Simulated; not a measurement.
# Li3Pb: a relaxation

Aim: relax the cell and atoms of Li3Pb.

Method: DFT LDA, scalar-relativistic, plane waves, PAW.

2 further runs of the same task are left out: 2 set aside as unsound or not needed.

## (1) Starting point

It takes space group I4/mmm (No. 139, tetragonal). Conventional cell: a = 4.671 Å, b = 4.671 Å, c = 6.689 Å, α = 90.00°, β = 90.00°, γ = 90.00°. Li (site symmetry -4m2) has 10 Li at 2.87 to 3.34 Å and 4 Pb at 2.87 Å as nearest neighbours. Li (site symmetry 4/mmm) has 8 Li at 2.87 Å and 6 Pb at 3.30 to 3.34 Å as nearest neighbours. Pb (site symmetry 4/mmm) has 14 Li at 2.87 to 3.34 Å as nearest neighbours.

Coordinates:

```xyz
4
Lattice="-2.3357 2.3357 3.3443 2.3357 -2.3357 3.3443 2.3357 2.3357 -3.3443" Properties=species:S:1:pos:R:3 pbc="T T T"
Li    0.0000    2.3357    1.6721
Li    2.3357    0.0000    1.6721
Li    0.0000    0.0000    3.3443
Pb    0.0000    0.0000    0.0000
```

Source of the structure: the Materials Project (structure only).

## (2) Quick check of gap, pressure and forces

Contents of input.yaml:

```yaml
crystal:
  lattice:
    - [-2.33574273, 2.33574273, 3.34429219]
    - [2.33574273, -2.33574273, 3.34429219]
    - [2.33574273, 2.33574273, -3.34429219]
  atoms:
    - { symbol: Li, position: [0.75, 0.25, 0.5] }
    - { symbol: Li, position: [0.25, 0.75, 0.5] }
    - { symbol: Li, position: [0.5, 0.5, 0.0] }
    - { symbol: Pb, position: [0.0, 0.0, 0.0] }
basis:
  ecutwfc: 420
kpoints:
  mp_grid: { grid: [6, 6, 6] }
hamiltonian:
  xc: lda
scf:
  occupations: { method: gaussian, width: 0.1 }
output:
  forces: true
  stress: true
  eigenvalues: true
```

Standard output, shortened:

```text
[...]
SCF converged after 6 iterations
Free energy (F): -12208.836718 eV
[...]
E sigma→0 (E₀):  -12208.832734 eV
Entropy (-TS):   -0.007968 eV (-1.992 meV/atom)
Fermi energy:    5.226041 eV
[...]
--- Forces (eV/Å), atoms counted from 1 ---
  atom   1  Li     0.00000000    -0.00000000     0.00000000
  atom   2  Li     0.00000000    -0.00000000     0.00000000
  atom   3  Li     0.00000000     0.00000000     0.00000000
  atom   4  Pb     0.00000000     0.00000000     0.00000000
[...]
--- Stress (GPa, compression-positive) ---
       -1.698103      -0.000000       0.000000
       -0.000000      -1.698103       0.000000
        0.000000       0.000000      -1.908728
  P = ⅓ Tr σ = -1.7683 GPa (-17.683 kbar)
--- Band table (eV; the first three rows and the last of 30) ---
  k-point 0: bands = ["-40.1473", "-39.6522", "-39.6441", "-10.8429", "-10.8424", "-10.8424", "-10.8017", "-10.8009", "-3.5886", "6.6300", "6.6300", "6.6565", "7.8443", "8.8780", "8.8780", "8.9144"]
[...]
```

Run time: 3 s. Hardware: 1 thread of an Arm CPU, shared host; peak memory 0.32 GiB.

From the probe: pressure -1.8 GPa, largest force 0.00 eV/Å, gap on this mesh none (metal). By this gap the next run takes a mesh of 12×12×12.

## (3) Full relaxation

Changes to input.yaml since step 2:

```diff
@@ -13,3 +13,3 @@
 kpoints:
-  mp_grid: { grid: [6, 6, 6] }
+  mp_grid: { grid: [12, 12, 12] }
 hamiltonian:
@@ -22 +22,6 @@
   eigenvalues: true
+relax:
+  adjacent_minimum: "off"
+  f_tol: 0.005
+  max_steps: 80
+  cell: { stress_tol: 0.05 }
```

Standard output:

```text
Warning: RAYON_NUM_THREADS=1 ignored (pool sized by the plan → 1); use --threads N
Engine: dft, aarch64-unknown-linux-gnu
Pseudopotentials: kind: paw
Pseudopotential: Li, paw, valence charge 3, recommended cutoff 420 eV (normal), Li.paw
Pseudopotential: Pb, paw, valence charge 14, recommended cutoff 420 eV (normal), Pb.paw
Functional definition: SPW92
  exchange = slater_x
  correlation = pw_c
Crystal: 4 atoms, lattice volume = 72.982 Å³
Basis set: ecut = 420 eV, 1435 PW (Γ)
Bands: 16, of which v1, the nominal top of the filled ones, is band 12 counted from 1 (11 counted from 0)
Symmetry: 16 space group operations
Space group: I4/mmm (ITA 139), of the structure as read, at distance tolerance 4.2e-5 Å
k-points: 163 of 1728
Non-local potential: Li, projectors of the file, l = 0: 3, l = 1: 2, l = 2: 1
Non-local potential: Pb, projectors of the file, l = 0: 2, l = 1: 2, l = 2: 2, l = 3: 2
PAW form: soft (Blöchl's): semilocal exchange-correlation on the pseudo side does not see the compensation charge
PAW frozen core: Pb, regenerated for the run's functional, and the local potential with it (the file was generated under x = pbe(κ = 0.804, μ = 0.2195149727645171), c = pbe(β = 0.06672455060314922))
PAW one-centre angular grid: Li, 110 points (default); XC on 64 Gauss nodes
PAW one-centre angular grid: Pb, 590 points (default); XC on 64 Gauss nodes
Initial density: superposition of atomic densities (neutral atoms: chi_scale 0, normalization atom), corrected by the library's trained network
Initial wavefunctions: pseudopotential atomic-orbital guess
Functional: x = slater, c = lda
SCF iter   1: F=—  HF=-12208.846298 eV  |F-HF|=—  |Δ(HF+E_count)|=         —  Δρ=5.41e-3  dr2=1.06e-2  ethr=1.77e-3  ⟨swp⟩=5.8  Hψ=12816  notcnv=0
preconditioner: auto → Kerker (q_TF=auto, 2.251 Å⁻¹)  [metal: Δε(μ)=0.023 eV  Ē_g=14.836 eV  σ=0.100 eV  W_gap=0.13  n_scr=14 (ndim 8)  ℏωp=17.9 eV  f_vac=0.000  D(μ)=1.74/eV (n_scr^D=14)]
SCF iter   2: F=—  HF=-12208.833797 eV  |F-HF|=—  |Δ(HF+E_count)|=   1.25e-2  Δρ=2.65e-3  dr2=2.76e-3  ethr=4.62e-5  ⟨swp⟩=2.0  Hψ=5814  notcnv=0  defer=4
SCF iter   3: F=—  HF=-12208.831012 eV  |F-HF|=—  |Δ(HF+E_count)|=   2.79e-3  Δρ=3.59e-4  dr2=1.38e-4  ethr=1.20e-5  ⟨swp⟩=2.0  Hψ=4395  notcnv=0  defer=4
SCF iter   4: F=—  HF=-12208.830976 eV  |F-HF|=—  |Δ(HF+E_count)|=   3.61e-5  Δρ=4.61e-5  dr2=2.57e-6  ethr=5.99e-7  ⟨swp⟩=2.0  Hψ=3133  notcnv=0  defer=4
SCF iter   5: F=—  HF=-12208.830975 eV  |F-HF|=—  |Δ(HF+E_count)|=   1.02e-7  Δρ=1.10e-5  dr2=9.83e-8  ethr=1.12e-8  ⟨swp⟩=2.0  Hψ=3010  notcnv=0  defer=4
SCF iter   6: F=-12208.830975 eV  HF=-12208.830975 eV  |F-HF|=4.12e-9  |Δ(HF+E_count)|=   4.29e-8  Δρ=4.02e-6  dr2=1.15e-8  ethr=4.28e-10  ⟨swp⟩=4.2  Hψ=10970  notcnv=0
SCF 1 converged in 6 iterations: F = -12208.830975 eV  dr2 = 1.15e-8
relax step   1: F+E_penalty+E_count = -12208.83097546 eV  Δ(F+E_penalty+E_count) = +0.000e0 eV  max|allowed force component| = 8.674e-18 eV/Å  Δτ_max = 0.0000 Å  P = -1.778 GPa  Ω = 72.982 Å³  (6 SCF iters, dr2 threshold 1.00e-7 eV, accepted)
Crystal: 4 atoms, lattice volume = 67.864 Å³
Basis set: ecut = 420 eV, 1363 PW (Γ)
Initial density: handed on by an earlier stage of this run
Initial wavefunctions: those handed on with the density
iter 1 solved again at ethr=4.06e-5 eV; its pass at ethr=3.10e-3 eV (dr2=9.34e-3 eV) is discarded
SCF iter   1: F=—  HF=-12208.863000 eV  |F-HF|=—  |Δ(HF+E_count)|=         —  Δρ=2.72e-3  dr2=1.06e-2  ethr=4.06e-5  ⟨swp⟩=1.0  Hψ=16640  notcnv=0
preconditioner: auto → Kerker (q_TF=auto, 2.278 Å⁻¹)  [metal: Δε(μ)=0.011 eV  Ē_g=14.956 eV  σ=0.100 eV  W_gap=0.06  n_scr=14 (ndim 8)  ℏωp=18.6 eV  f_vac=0.000  D(μ)=1.65/eV (n_scr^D=14)]
SCF iter   2: F=—  HF=-12208.859952 eV  |F-HF|=—  |Δ(HF+E_count)|=   3.05e-3  Δρ=1.67e-3  dr2=3.69e-3  ethr=4.06e-5  ⟨swp⟩=1.5  Hψ=3134  notcnv=0
SCF iter   3: F=—  HF=-12208.858524 eV  |F-HF|=—  |Δ(HF+E_count)|=   1.43e-3  Δρ=2.34e-4  dr2=5.47e-5  ethr=1.60e-5  ⟨swp⟩=2.8  Hψ=3981  notcnv=0
SCF iter   4: F=—  HF=-12208.858505 eV  |F-HF|=—  |Δ(HF+E_count)|=   1.89e-5  Δρ=4.27e-5  dr2=1.87e-6  ethr=2.38e-7  ⟨swp⟩=2.1  Hψ=3167  notcnv=0
SCF iter   5: F=-12208.858504 eV  HF=-12208.858504 eV  |F-HF|=4.36e-8  |Δ(HF+E_count)|=   5.03e-7  Δρ=1.06e-5  dr2=8.48e-8  ethr=1.74e-9  ⟨swp⟩=7.2  Hψ=14209  notcnv=0
SCF 2 converged in 5 iterations: F = -12208.858504 eV  dr2 = 8.48e-8
relax step   2: F+E_penalty+E_count = -12208.85850433 eV  Δ(F+E_penalty+E_count) = -2.753e-2 eV  max|allowed force component| = 5.204e-18 eV/Å  Δτ_max = 0.0000 Å  P = +0.200 GPa  Ω = 67.864 Å³  energy of the carried Pulay correction = +3.229e-4 eV  (5 SCF iters, dr2 threshold 4.00e-7 eV, accepted)
Crystal: 4 atoms, lattice volume = 68.343 Å³
iter 1 solved again at ethr=2.02e-7 eV; its pass at ethr=3.10e-3 eV (dr2=4.64e-5 eV) is discarded
SCF iter   1: F=—  HF=-12208.858850 eV  |F-HF|=—  |Δ(HF+E_count)|=         —  Δρ=2.87e-4  dr2=1.16e-4  ethr=2.02e-7  ⟨swp⟩=3.1  Hψ=16902  notcnv=0
eigensolver tolerance schedule calibrated: the retry pair's looser diagonalisation under-reported the residual by θ = 0.60 (0.14/decade); ethr = c·dr2/N_el runs at the constant in force after the calibration composes with the one it found (an armed cap, an earlier calibration), c = 4.9e-2
preconditioner: auto → Kerker (q_TF=auto, 2.275 Å⁻¹)  [metal: Δε(μ)=0.009 eV  Ē_g=15.054 eV  σ=0.100 eV  W_gap=0.05  n_scr=14 (ndim 8)  ℏωp=18.5 eV  f_vac=0.000  D(μ)=1.68/eV (n_scr^D=14)]
SCF iter   2: F=—  HF=-12208.858818 eV  |F-HF|=—  |Δ(HF+E_count)|=   3.24e-5  Δρ=1.74e-4  dr2=3.85e-5  ethr=2.02e-7  ⟨swp⟩=2.7  Hψ=3960  notcnv=0
SCF iter   3: F=—  HF=-12208.858803 eV  |F-HF|=—  |Δ(HF+E_count)|=   1.49e-5  Δρ=2.65e-5  dr2=9.53e-7  ethr=8.15e-8  ⟨swp⟩=2.0  Hψ=3810  notcnv=0
SCF iter   4: F=-12208.858802 eV  HF=-12208.858802 eV  |F-HF|=4.28e-9  |Δ(HF+E_count)|=   3.66e-7  Δρ=4.95e-6  dr2=1.93e-8  ethr=2.99e-10  ⟨swp⟩=7.0  Hψ=13306  notcnv=0
SCF 3 converged in 4 iterations: F = -12208.858802 eV  dr2 = 1.93e-8
relax step   3: F+E_penalty+E_count = -12208.85880239 eV  Δ(F+E_penalty+E_count) = -2.981e-4 eV  max|allowed force component| = 2.082e-17 eV/Å  Δτ_max = 0.0000 Å  P = -0.018 GPa  Ω = 68.343 Å³  energy of the carried Pulay correction = +2.910e-4 eV  (4 SCF iters, dr2 threshold 1.41e-7 eV, accepted)
Crystal: 4 atoms, lattice volume = 68.331 Å³
iter 1 solved again at ethr=2.68e-8 eV; its pass at ethr=3.10e-3 eV (dr2=6.17e-6 eV) is discarded
SCF iter   1: F=—  HF=-12208.858847 eV  |F-HF|=—  |Δ(HF+E_count)|=         —  Δρ=5.35e-5  dr2=1.26e-6  ethr=2.68e-8  ⟨swp⟩=2.3  Hψ=16198  notcnv=0
preconditioner: auto → Kerker (q_TF=auto, 2.275 Å⁻¹)  [metal: Δε(μ)=0.013 eV  Ē_g=15.042 eV  σ=0.100 eV  W_gap=0.07  n_scr=14 (ndim 8)  ℏωp=18.5 eV  f_vac=0.000  D(μ)=1.69/eV (n_scr^D=14)]
SCF iter   2: F=—  HF=-12208.858847 eV  |F-HF|=—  |Δ(HF+E_count)|=   1.27e-7  Δρ=3.23e-5  dr2=4.96e-7  ethr=5.49e-9  ⟨swp⟩=1.0  Hψ=2615  notcnv=0
SCF iter   3: F=—  HF=-12208.858847 eV  |F-HF|=—  |Δ(HF+E_count)|=   3.38e-8  Δρ=4.16e-6  dr2=1.69e-8  ethr=2.16e-9  ⟨swp⟩=1.0  Hψ=2615  notcnv=0
SCF iter   4: F=-12208.858847 eV  HF=-12208.858847 eV  |F-HF|=6.40e-10  |Δ(HF+E_count)|=   1.22e-9  Δρ=1.06e-6  dr2=1.41e-9  ethr=6.16e-11  ⟨swp⟩=5.3  Hψ=9625  notcnv=0
SCF 4 converged in 4 iterations: F = -12208.858847 eV  dr2 = 1.41e-9
relax step   4: F+E_penalty+E_count = -12208.85884676 eV  Δ(F+E_penalty+E_count) = -4.437e-5 eV  max|allowed force component| = 7.806e-18 eV/Å  Δτ_max = 0.0000 Å  P = -0.013 GPa  Ω = 68.331 Å³  energy of the carried Pulay correction = +2.918e-4 eV  (4 SCF iters, dr2 threshold 1.42e-8 eV, accepted)
Crystal: 4 atoms, lattice volume = 68.312 Å³
iter 1 solved again at ethr=6.44e-8 eV; its pass at ethr=3.10e-3 eV (dr2=1.48e-5 eV) is discarded
SCF iter   1: F=—  HF=-12208.858891 eV  |F-HF|=—  |Δ(HF+E_count)|=         —  Δρ=8.22e-5  dr2=2.98e-6  ethr=6.44e-8  ⟨swp⟩=2.3  Hψ=16184  notcnv=0
preconditioner: auto → Kerker (q_TF=auto, 2.276 Å⁻¹)  [metal: Δε(μ)=0.006 eV  Ē_g=15.043 eV  σ=0.100 eV  W_gap=0.03  n_scr=14 (ndim 8)  ℏωp=18.5 eV  f_vac=0.000  D(μ)=1.69/eV (n_scr^D=14)]
SCF iter   2: F=—  HF=-12208.858891 eV  |F-HF|=—  |Δ(HF+E_count)|=   6.08e-7  Δρ=4.95e-5  dr2=1.16e-6  ethr=1.29e-8  ⟨swp⟩=1.1  Hψ=2618  notcnv=0
SCF iter   3: F=—  HF=-12208.858891 eV  |F-HF|=—  |Δ(HF+E_count)|=   1.05e-7  Δρ=6.18e-6  dr2=3.70e-8  ethr=5.03e-9  ⟨swp⟩=1.3  Hψ=2681  notcnv=0
SCF iter   4: F=-12208.858891 eV  HF=-12208.858891 eV  |F-HF|=1.18e-9  |Δ(HF+E_count)|=   2.33e-9  Δρ=1.42e-6  dr2=2.49e-9  ethr=3.42e-11  ⟨swp⟩=5.7  Hψ=10872  notcnv=0
SCF 5 converged in 4 iterations: F = -12208.858891 eV  dr2 = 2.49e-9
relax step   5: F+E_penalty+E_count = -12208.85889117 eV  Δ(F+E_penalty+E_count) = -4.441e-5 eV  max|allowed force component| = 5.204e-18 eV/Å  Δτ_max = 0.0000 Å  P = -0.004 GPa  Ω = 68.312 Å³  energy of the carried Pulay correction = +2.931e-4 eV  (4 SCF iters, dr2 threshold 7.86e-9 eV, accepted)
Crystal: 4 atoms, lattice volume = 68.301 Å³
iter 1 solved again at ethr=5.96e-8 eV; its pass at ethr=3.10e-3 eV (dr2=1.37e-5 eV) is discarded
SCF iter   1: F=—  HF=-12208.858904 eV  |F-HF|=—  |Δ(HF+E_count)|=         —  Δρ=7.89e-5  dr2=2.65e-6  ethr=5.96e-8  ⟨swp⟩=2.3  Hψ=16234  notcnv=0
preconditioner: auto → Kerker (q_TF=auto, 2.276 Å⁻¹)  [metal: Δε(μ)=0.030 eV  Ē_g=15.046 eV  σ=0.100 eV  W_gap=0.16  n_scr=14 (ndim 8)  ℏωp=18.5 eV  f_vac=0.000  D(μ)=1.70/eV (n_scr^D=14)]
SCF iter   2: F=—  HF=-12208.858905 eV  |F-HF|=—  |Δ(HF+E_count)|=   9.52e-7  Δρ=4.75e-5  dr2=1.04e-6  ethr=1.15e-8  ⟨swp⟩=1.1  Hψ=2617  notcnv=0
SCF iter   3: F=—  HF=-12208.858905 eV  |F-HF|=—  |Δ(HF+E_count)|=   7.56e-8  Δρ=5.94e-6  dr2=3.37e-8  ethr=4.53e-9  ⟨swp⟩=1.1  Hψ=2625  notcnv=0
SCF iter   4: F=—  HF=-12208.858905 eV  |F-HF|=—  |Δ(HF+E_count)|=   2.99e-9  Δρ=9.51e-7  dr2=6.03e-10  ethr=1.46e-10  ⟨swp⟩=2.0  Hψ=3314  notcnv=0
SCF iter   5: F=—  HF=-12208.858905 eV  |F-HF|=—  |Δ(HF+E_count)|=  3.24e-10  Δρ=3.73e-7  dr2=7.07e-11  ethr=1.00e-12  ⟨swp⟩=5.6  Hψ=10606  notcnv=0
SCF iter   6: F=-12208.858905 eV  HF=-12208.858905 eV  |F-HF|=0.00e0  |Δ(HF+E_count)|=  7.28e-12  Δρ=6.29e-8  dr2=2.75e-12  ethr=1.00e-12  ⟨swp⟩=4.7  Hψ=7745  notcnv=0
SCF 6 converged in 6 iterations: F = -12208.858905 eV  dr2 = 2.75e-12
relax step   6: F+E_penalty+E_count = -12208.85890518 eV  Δ(F+E_penalty+E_count) = -1.401e-5 eV  max|allowed force component| = 1.214e-17 eV/Å  Δτ_max = 0.0000 Å  P = +0.000 GPa  Ω = 68.301 Å³  energy of the carried Pulay correction = +2.938e-4 eV  (6 SCF iters, accepted)
Initial wavefunctions: pseudopotential atomic-orbital guess (no wavefunctions were taken with the density)
iter 1 solved again at ethr=2.64e-7 eV; its pass at ethr=3.10e-3 eV (dr2=6.07e-5 eV) is discarded
SCF iter   1: F=—  HF=-12208.858629 eV  |F-HF|=—  |Δ(HF+E_count)|=         —  Δρ=5.17e-5  dr2=3.27e-7  ethr=2.64e-7  ⟨swp⟩=3.1  Hψ=19500  notcnv=0
SCF iter   2: F=—  HF=-12208.858629 eV  |F-HF|=—  |Δ(HF+E_count)|=   4.46e-7  Δρ=2.69e-5  dr2=8.26e-8  ethr=1.42e-9  ⟨swp⟩=2.1  Hψ=3953  notcnv=0
SCF iter   3: F=—  HF=-12208.858629 eV  |F-HF|=—  |Δ(HF+E_count)|=   1.28e-9  Δρ=3.02e-6  dr2=2.47e-9  ethr=3.59e-10  ⟨swp⟩=2.0  Hψ=3509  notcnv=0
SCF iter   4: F=—  HF=-12208.858629 eV  |F-HF|=—  |Δ(HF+E_count)|=  5.77e-10  Δρ=2.34e-7  dr2=2.28e-11  ethr=1.00e-12  ⟨swp⟩=4.8  Hψ=13131  notcnv=0
SCF iter   5: F=-12208.858629 eV  HF=-12208.858629 eV  |F-HF|=1.82e-12  |Δ(HF+E_count)|=  1.82e-12  Δρ=6.97e-8  dr2=2.39e-12  ethr=1.00e-12  ⟨swp⟩=4.0  Hψ=7572  notcnv=0
SCF 7 converged in 5 iterations: F = -12208.858629 eV  dr2 = 2.39e-12
relax step   7: F+E_penalty+E_count = -12208.85862882 eV  Δ(F+E_penalty+E_count) = +2.764e-4 eV  max|allowed force component| = 1.214e-17 eV/Å  Δτ_max = 0.0000 Å  P = -0.002 GPa  Ω = 68.301 Å³  stress off target by 1.53e-3 GPa  SCF on the basis re-selected at this cell (its energy is not comparable with the rows above)  (5 SCF iters)
basis re-selected at this cell: Δ(F+E_penalty+E_count) = +2.764e-4 eV, ΔP = -0.002 GPa vs the last step (what re-selecting the basis moved, of the pressure what is left beyond the Pulay correction that the steps carried, after the strain that the cell walked since its last selection, with what the two solves' SCF thresholds leave and, on support functions, any second-order correction that the steps lacked; it is no measure of the basis error at this ecutwfc). This SCF's stress stands 1.53e-3 GPa from its target on what of the cell is left free (relax.cell.stress_tol is 5.00e-2 GPa) and its largest allowed force component is 1.21e-17 eV/Å (relax.f_tol is 5.00e-3 eV/Å): within both
SCF converged after 5 iterations
Free energy (F): -12208.858629 eV
Harris-Foulkes:  -12208.858629 eV  (|F-HF|=1.82e-12)
Internal energy: -12208.850153 eV  (E = F + TS)
E sigma→0 (E₀):  -12208.854391 eV
Entropy (-TS):   -0.008476 eV (-2.119 meV/atom)
Fermi energy:    5.888803 eV
--- Per-component energies (eV) ---
  E_band       = -321.146779
  E_kinetic    = 360.361417
  E_local      = -1559.491625  (includes V_loc(G=0)·N_el)
  E_nonlocal   = 254.334151
  E_hartree    = 588.375936
  E_xc         = -251.192114
  E_vxc        = -175.569033  (∫ρ·V_xc dr)
  E_paw        = -10161.843145  (= ΣΔE_a)
  E_vpaw       = -377.533638  (= ΣTr[D̂ρ^β])
  E_aug_tail   = 0.000070  (compensation charges beyond the density's cutoff)
  E_ewald      = -1439.317131
  E_core_change = -0.077714  (= ΣΔE_core)
  E_smearing   = -0.008476  (= −TS)
  E_closure    = 0.000000  (closes the sum)
  Σ components = -12208.858629   (vs F -12208.858629, Δ=0.00e0)
--- Forces (eV/Å), atoms counted from 1 ---
  atom   1  Li     0.00000000     0.00000000    -0.00000000
  atom   2  Li    -0.00000000     0.00000000     0.00000000
  atom   3  Li    -0.00000000    -0.00000000    -0.00000000
  atom   4  Pb     0.00000000    -0.00000000     0.00000000
  max |Σ_I F_I| component: 1.04e-17 eV/Å
--- Stress (GPa, compression-positive) ---
       -0.001526      -0.000000      -0.000000
       -0.000000      -0.001526      -0.000000
       -0.000000      -0.000000      -0.001463
  P = ⅓ Tr σ = -0.0015 GPa (-0.015 kbar)
--- Band table (eV; the first three rows and the last of 163) ---
  k-point 0: bands = ["-39.4811", "-38.9965", "-38.9858", "-10.3195", "-10.3195", "-10.3195", "-10.2705", "-10.2705", "-3.2152", "7.2871", "7.2872", "7.2872", "8.8886", "9.5543", "9.5543", "9.5543"]
  k-point 1: bands = ["-39.4810", "-38.9963", "-38.9861", "-10.3194", "-10.3172", "-10.3172", "-10.2717", "-10.2696", "-3.1619", "6.7397", "6.8367", "6.8367", "9.5318", "9.5695", "10.1276", "10.1276"]
  k-point 2: bands = ["-39.4808", "-38.9957", "-38.9868", "-10.3192", "-10.3109", "-10.3109", "-10.2748", "-10.2672", "-3.0073", "5.8185", "6.0698", "6.0698", "9.2393", "9.6103", "10.7568", "11.0605"]
  k-point 162: bands = ["-39.4798", "-38.9935", "-38.9897", "-10.3183", "-10.2864", "-10.2846", "-10.2846", "-10.2573", "-2.1516", "3.1547", "4.4367", "4.4367", "7.2034", "9.7694", "14.1323", "14.1323"]
--- Relaxed structure (6 steps of the walk, 6 accepted, 1 SCFs on fresh bases) ---
  F+E_penalty+E_count = -12208.85862882 eV   max|allowed force component| = 1.214e-17 eV/Å   (the final SCF, on the basis selected at the relaxed cell)
  cell:  # Å, volume = 68.3012 Å³
    - [-2.2941334640344686, 2.2941334640344686, 3.244376283857554]
    - [2.2941334640344686, -2.2941334640344686, 3.244376283857554]
    - [2.2941334640344686, 2.2941334640344686, -3.244376283857554]
  atoms:
    - { symbol: Li, position: [0.7500000000000002, 0.25, 0.5000000000000001] }
    - { symbol: Li, position: [0.25, 0.7500000000000002, 0.5000000000000001] }
    - { symbol: Li, position: [0.5000000000000001, 0.5000000000000001, -2.2992178205499178e-35] }
    - { symbol: Pb, position: [-6.984358664746332e-36, -9.68873724401091e-35, -1.0004880843339743e-34] }
```

It took 90 s on 1 thread of an Arm CPU, shared host; peak memory 0.45 GiB.

The steps of the relaxation:

| step | energy from step 1 (eV/cell) | largest force component (eV/Å) | pressure (GPa) | volume (Å³) |
| --- | --- | --- | --- | --- |
| 1 | 0.0000 | 0.0000 | -1.78 | 72.98 |
| 2 | -0.0275 | 0.0000 | 0.20 | 67.86 |
| 3 | -0.0278 | 0.0000 | -0.02 | 68.34 |
| 4 | -0.0279 | 0.0000 | -0.01 | 68.33 |
| 5 | -0.0279 | 0.0000 | 0.00 | 68.31 |
| 6 | -0.0279 | 0.0000 | 0.00 | 68.30 |
| 7 | -0.0277 | 0.0000 | 0.00 | 68.30 |

Step 1 is the start. Step 7 repeats the geometry before it on a plane-wave basis chosen anew for that cell, so its energy need not be comparable with the rows above.

Lengths and angles in the start's conventional setting:

|  | before | after | change |
| --- | --- | --- | --- |
| a (Å) | 4.671 | 4.588 | -1.8 % |
| b (Å) | 4.671 | 4.588 | -1.8 % |
| c (Å) | 6.689 | 6.489 | -3.0 % |
| volume (Å³/atom) | 18.25 | 17.08 | -6.4 % |
| shortest distance (Å) | 2.873 | 2.810 | -2.2 % |
| space group (0.01 Å) | I4/mmm | Fm-3m | changed |

## (4) Summary of results

```
                                                               quantity                                                                      value
                                            relaxed cell (conventional)  a = 6.489 Å, b = 6.489 Å, c = 6.489 Å, α = 90.00°, β = 90.00°, γ = 90.00°
                                                   space group (0.01 Å)                                                            Fm-3m (No. 225)
                                                                 volume                                                              17.08 Å³/atom
formation energy (elements from runs with the same settings, not shown)                                                              -0.40 eV/atom
                                                        gap on the mesh                                                               none (metal)
```

In words: The relaxed volume is 6.4 % smaller than at the start. Spin-orbit coupling is left out for Pb.
